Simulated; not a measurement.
**Ge₂H₄+ (doublet): inputs that go wrong**

3 inputs are run for Ge₂H₄+ (doublet) as typed; the log has to tell whether the result can be used and what must change.

Program: an electronic-structure code, Gaussian basis. Level of theory: the settings change from run to run. These are calculated values, not measurements.

15 further runs of the same task are left out: 6 that didn't finish, 9 set aside as unsound or not needed.

## (1) The geometry

The geometry is a PBE0/def2-TZVP stationary point (not a proven minimum) of the parent state, kept for this charge and spin. No spin-orbit coupling is included. The filled d shell of Ge may be among the frozen orbitals whatever the setting's name suggests; the logs give the count.

6 atoms, charge 1, spin multiplicity 2.

Atoms are counted from 1 here; the program's logs count them from 0.

Bond lengths: Ge1–Ge2 2.267 Å, Ge1–H3 1.539 Å, Ge1–H4 1.539 Å, Ge2–H5 1.539 Å, Ge2–H6 1.539 Å. Angles: Ge2–Ge1–H3 116.8°, Ge2–Ge1–H4 116.8°, H3–Ge1–H4 109.5°, Ge1–Ge2–H5 116.8°, Ge1–Ge2–H6 116.8°, H5–Ge2–H6 109.5°.

## (2) Try 1

in.yaml reads:

```yaml
crystal:
  periodic: [false, false, false]
  atoms:
    - {symbol: Ge, position_ang: [-0.048538, 0.000000, 1.132423]}
    - {symbol: Ge, position_ang: [0.048538, 0.000000, -1.132423]}
    - {symbol: H, position_ang: [0.475581, -1.257455, 1.849196]}
    - {symbol: H, position_ang: [0.475581, 1.257455, 1.849196]}
    - {symbol: H, position_ang: [-0.475581, -1.257455, -1.849196]}
    - {symbol: H, position_ang: [-0.475581, 1.257455, -1.849196]}
basis:
  gaussian: {orbitals: cc-pVDZ}
total_charge: 1
magnetization: {spin_polarized: true, initial_magnetization: 1}
correlation: {method: bccd, electrons: outside_noble_gas, diis_vectors: 1}
charge: 1
```

Command:

```bash
> dft run in.yaml --threads 1 --pin off --events-out ev --progress --plain --max-ram 2393MiB
```

The log of the run:

```text
Error: YAML parse error: error: line 15 column 1: unknown field `charge`, expected one of crystal, accuracy, basis, kpoints, hamiltonian, magnetization, projection, total_charge, correlation, batch, efield, external_charges, scf, relax, neb, saddle, md, ramp, phonons, dielectric, real_time, elastic, magnetic_configurations, gw, evaluate, workflow, output, checkpoint, execution
  --> <input>:15:1
   |
13 | magnetization: {spin_polarized: true, initial_magnetization: 1}
14 | correlation: {method: bccd, electrons: outside_noble_gas, diis_ve…
15 | charge: 1
   | ^ unknown field `charge`, expected one of crystal, accuracy, basis, kpoints, hamiltonian, magnetization, projection, total_charge, correlation, batch, efield, external_charges, scf, relax, neb, saddle, md, ramp, phonons, dielectric, real_time, elastic, magnetic_configurations, gw, evaluate, workflow, output, checkpoint, execution
```

Run time: 0.03 s. Hardware: 1 thread of Arm Neoverse V1, shared host.

**Diagnosis.** The run was refused. The input holds a key that the program doesn't read here. Cure: remove it or spell it as the reference does.

## (3) Try 2

in.yaml reads:

```yaml
crystal:
  periodic: [false, false, false]
  atoms:
    - {symbol: Ge, position_ang: [-0.048538, 0.000000, 1.132423]}
    - {symbol: Ge, position_ang: [0.048538, 0.000000, -1.132423]}
    - {symbol: H, position_ang: [0.475581, -1.257455, 1.849196]}
    - {symbol: H, position_ang: [0.475581, 1.257455, 1.849196]}
    - {symbol: H, position_ang: [-0.475581, -1.257455, -1.849196]}
    - {symbol: H, position_ang: [-0.475581, 1.257455, -1.849196]}
basis:
  gaussian: {orbitals: def2-TZVP, point_charges: [{charge: -0.50, position_ang: [4.808, -0.610, -0.053]}]}
total_charge: 1
magnetization: {spin_polarized: false, initial_magnetization: 1}
correlation: {method: full_ci, electrons: outside_noble_gas}
```

Launched as before.

The log of the run:

```text
Error: YAML parse error: error: line 14 column 23: unknown variant `full_ci`, expected one of mp2, rpa, ccsd, ccsd_t, bccd, bccd_t, ccsdt, ccsdt_q, ccsdt_q_b, ccsdtq, fci, sc_nevpt2, fic_nevpt4_sd, fic_mrcisd_q, fic_mrcisd_q_relaxed
  --> <input>:14:23
   |
12 | total_charge: 1
13 | magnetization: {spin_polarized: false, initial_magnetization: 1}
14 | correlation: {method: full_ci, electrons: outside_noble_gas}
   |                       ^ unknown variant `full_ci`, expected one of mp2, rpa, ccsd, ccsd_t, bccd, bccd_t, ccsdt, ccsdt_q, ccsdt_q_b, ccsdtq, fci, sc_nevpt2, fic_nevpt4_sd, fic_mrcisd_q, fic_mrcisd_q_relaxed
```

It took 0.03 s on 1 thread of Arm Neoverse V1, shared host.

Diagnosis: The run was refused. The method's name isn't one that the program knows. Cure: name one from the list in the message.

## (4) Try 3

in.yaml reads:

```yaml
crystal:
  periodic: [false, false, false]
  atoms:
    - {symbol: Ge, position_ang: [-0.048538, 0.000000, 1.132423]}
    - {symbol: Ge, position_ang: [0.048538, 0.000000, -1.132423]}
    - {symbol: H, position_ang: [0.475581, -1.257455, 1.849196]}
    - {symbol: H, position_ang: [0.475581, 1.257455, 1.849196]}
    - {symbol: H, position_ang: [-0.475581, -1.257455, -1.849196]}
    - {symbol: H, position_ang: [-0.475581, 1.257455, -1.849196]}
basis:
  gaussian: {orbitals: cc-pVDZ}
total_charge: 1
magnetization: {spin_polarized: true, initial_magnetization: 7}
correlation: {method: ccsd, electrons: outside_noble_gas}
```

Same command.

The log of the run, shortened:

```text
Functional definition: HF
  name "HF"
  cite "Fock, Z. Phys. 61, 126 (1930) doi:10.1007/BF01340294"
  parent pbe
[...]
826 factors; integrals over basis functions are off by at most 8.6e-4 eV
[...]
mean field -112983.15276696 eV, -4152.0542814543 hartree, gradient 1.7e-6 eV, S^2 15.792003; 6 other end points of the search recorded, 0 dependent functions left out
determinant -112983.15276696 eV, -4152.0542814543 hartree, with singles and doubles -112987.37521213 eV, -4152.2094534520 hartree
determinant -112980.82869840 eV, -4151.9688735099 hartree, with singles and doubles -112985.39527496 eV, -4152.1366921032 hartree
determinant -112980.37324218 eV, -4151.9521358028 hartree, with singles and doubles -112985.17847516 eV, -4152.1287248574 hartree
determinant -112980.32803842 eV, -4151.9504745951 hartree, with singles and doubles -112984.68244953 eV, -4152.1104962517 hartree
determinant -112979.93151201 eV, -4151.9359025185 hartree, with singles and doubles -112984.62072153 eV, -4152.1082277896 hartree
28 core orbitals not correlated: weight in the atoms' cores, before any rotation towards them, 0.999 or more for the frozen orbitals, at most 0.001 for the correlated occupied ones
reference -112983.15276696 eV, -4152.0542814543 hartree; 9, 2 occupied and 37, 44 virtual orbitals, 826 factors
second order -3.26173399 eV of doubles, -0.00000000 eV of singles
cycle   1  -4.22240125 eV  change    4.4e-5 eV  update   6.1e-4
[...]
cycle   8  -4.22255093 eV  change    7.6e-6 eV  update   1.9e-6
Total energy: -112987.37531789 eV, -4152.2094573390 hartree
```

Wall time 14 s (1 thread of Arm Neoverse V1, shared host).

What is wrong: The run converged, which proves nothing about the input. Far too many unpaired electrons are asked for. Its energy belongs to the state of multiplicity 8, not to the doublet that was meant. Cure: set initial_magnetization to that of the wanted state.

## (5) Summary

```tsv
try	level	ended	cause	time
1	BCCD on UHF/cc-pVDZ	refused	the input holds a key that the program doesn't read here	0.03 s
2	'full_ci'/def2-TZVP	refused	the method's name isn't one that the program knows	0.03 s
3	CCSD on UHF/cc-pVDZ	converged	far too many unpaired electrons are asked for	14 s
```

2 refused, 1 converged. The input that converges on a wrong geometry or spin is the dangerous one: no error points at it, so geometry and ⟨S²⟩ have to be checked.
